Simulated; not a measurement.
# TiGe2: shifting one sublattice

Aim: for TiGe2, relax the cell and map the energy as every Ti atom is pushed off its site.

Program: an electronic-structure code. Level of theory: DFT PBEsol, scalar-relativistic, plane waves, PAW. These are calculated values, not measurements.

2 further runs of the same task are left out: 2 that didn't finish.

### 1 The structure to begin with

It takes space group Fddd (No. 70, orthorhombic). The conventional cell has a = 5.030 Å, b = 8.594 Å, c = 8.864 Å, α = 90.00°, β = 90.00°, γ = 90.00°. Around Ti (site symmetry 222) lie 10 Ge at 2.60 to 2.95 Å. Around Ge (site symmetry 2) lie 5 Ti at 2.60 to 2.95 Å and 5 Ge at 2.60 to 2.96 Å.

As a file:

```xyz
6
Lattice="0.0000 4.2970 4.4320 2.5150 0.0000 4.4320 2.5150 4.2970 0.0000" Properties=species:S:1:pos:R:3 pbc="T T T"
Ti    0.0000    0.0000    0.0000
Ti    1.2575    2.1485    2.2160
Ge    2.5150    4.2970    5.9123
Ge    2.5150    4.2970    2.9517
Ge    3.7725    6.4455    5.1677
Ge    3.7725    6.4455    8.1283
```

Source of the structure: the Crystallography Open Database.

### 2 A first look at the start

Contents of input.yaml:

```yaml
crystal:
  lattice:
    - [0.0, 4.297, 4.432]
    - [2.515, 0.0, 4.432]
    - [2.515, 4.297, 0.0]
  atoms:
    - { symbol: Ti, position: [0.0, 0.0, 0.0] }
    - { symbol: Ti, position: [0.25, 0.25, 0.25] }
    - { symbol: Ge, position: [0.667, 0.667, 0.333] }
    - { symbol: Ge, position: [0.333, 0.333, 0.667] }
    - { symbol: Ge, position: [0.583, 0.583, 0.917] }
    - { symbol: Ge, position: [0.917, 0.917, 0.583] }
basis:
  ecutwfc: 420
kpoints:
  mp_grid: { grid: [6, 6, 6] }
hamiltonian:
  xc: pbesol
scf:
  occupations: { method: gaussian, width: 0.1 }
output:
  forces: true
  stress: true
  eigenvalues: true
```

Launch:

```bash
$ dft run input.yaml --threads 1 --pin off --max-ram 2560MiB --backend cpu --events-out ev --progress --plain --runs-dir out
```

Output (excerpt; [...] marks lines left out):

```text
[...]
SCF converged after 6 iterations
Free energy (F): -21964.839380 eV
[...]
E sigma→0 (E₀):  -21964.836691 eV
Entropy (-TS):   -0.005378 eV (-0.896 meV/atom)
Fermi energy:    13.673237 eV
[...]
--- Forces (eV/Å), atoms counted from 1 ---
  atom   1  Ti     0.00000000     0.00000000     0.00000000
  atom   2  Ti     0.00000000     0.00000000     0.00000000
  atom   3  Ge     0.00000000     0.00000000     0.13326412
  atom   4  Ge     0.00000000     0.00000000    -0.13326412
  atom   5  Ge     0.00000000     0.00000000    -0.13326412
  atom   6  Ge     0.00000000     0.00000000     0.13326412
[...]
--- Stress (GPa, compression-positive) ---
       -1.870946       0.000000       0.000000
        0.000000       4.105875       0.000000
        0.000000       0.000000      -8.643246
  P = ⅓ Tr σ = -2.1361 GPa (-21.361 kbar)
--- Band table (eV; the first three rows and the last of 46) ---
[...]
```

Wall time 15 s (1 thread of Arm Neoverse V1, shared host); peak memory 0.46 GiB.

The probe gives pressure -2.1 GPa, largest force 0.13 eV/Å, gap on this mesh none (metal). By this gap the next run takes a mesh of 10×10×10.

(Part 1 of 3 ends here.)
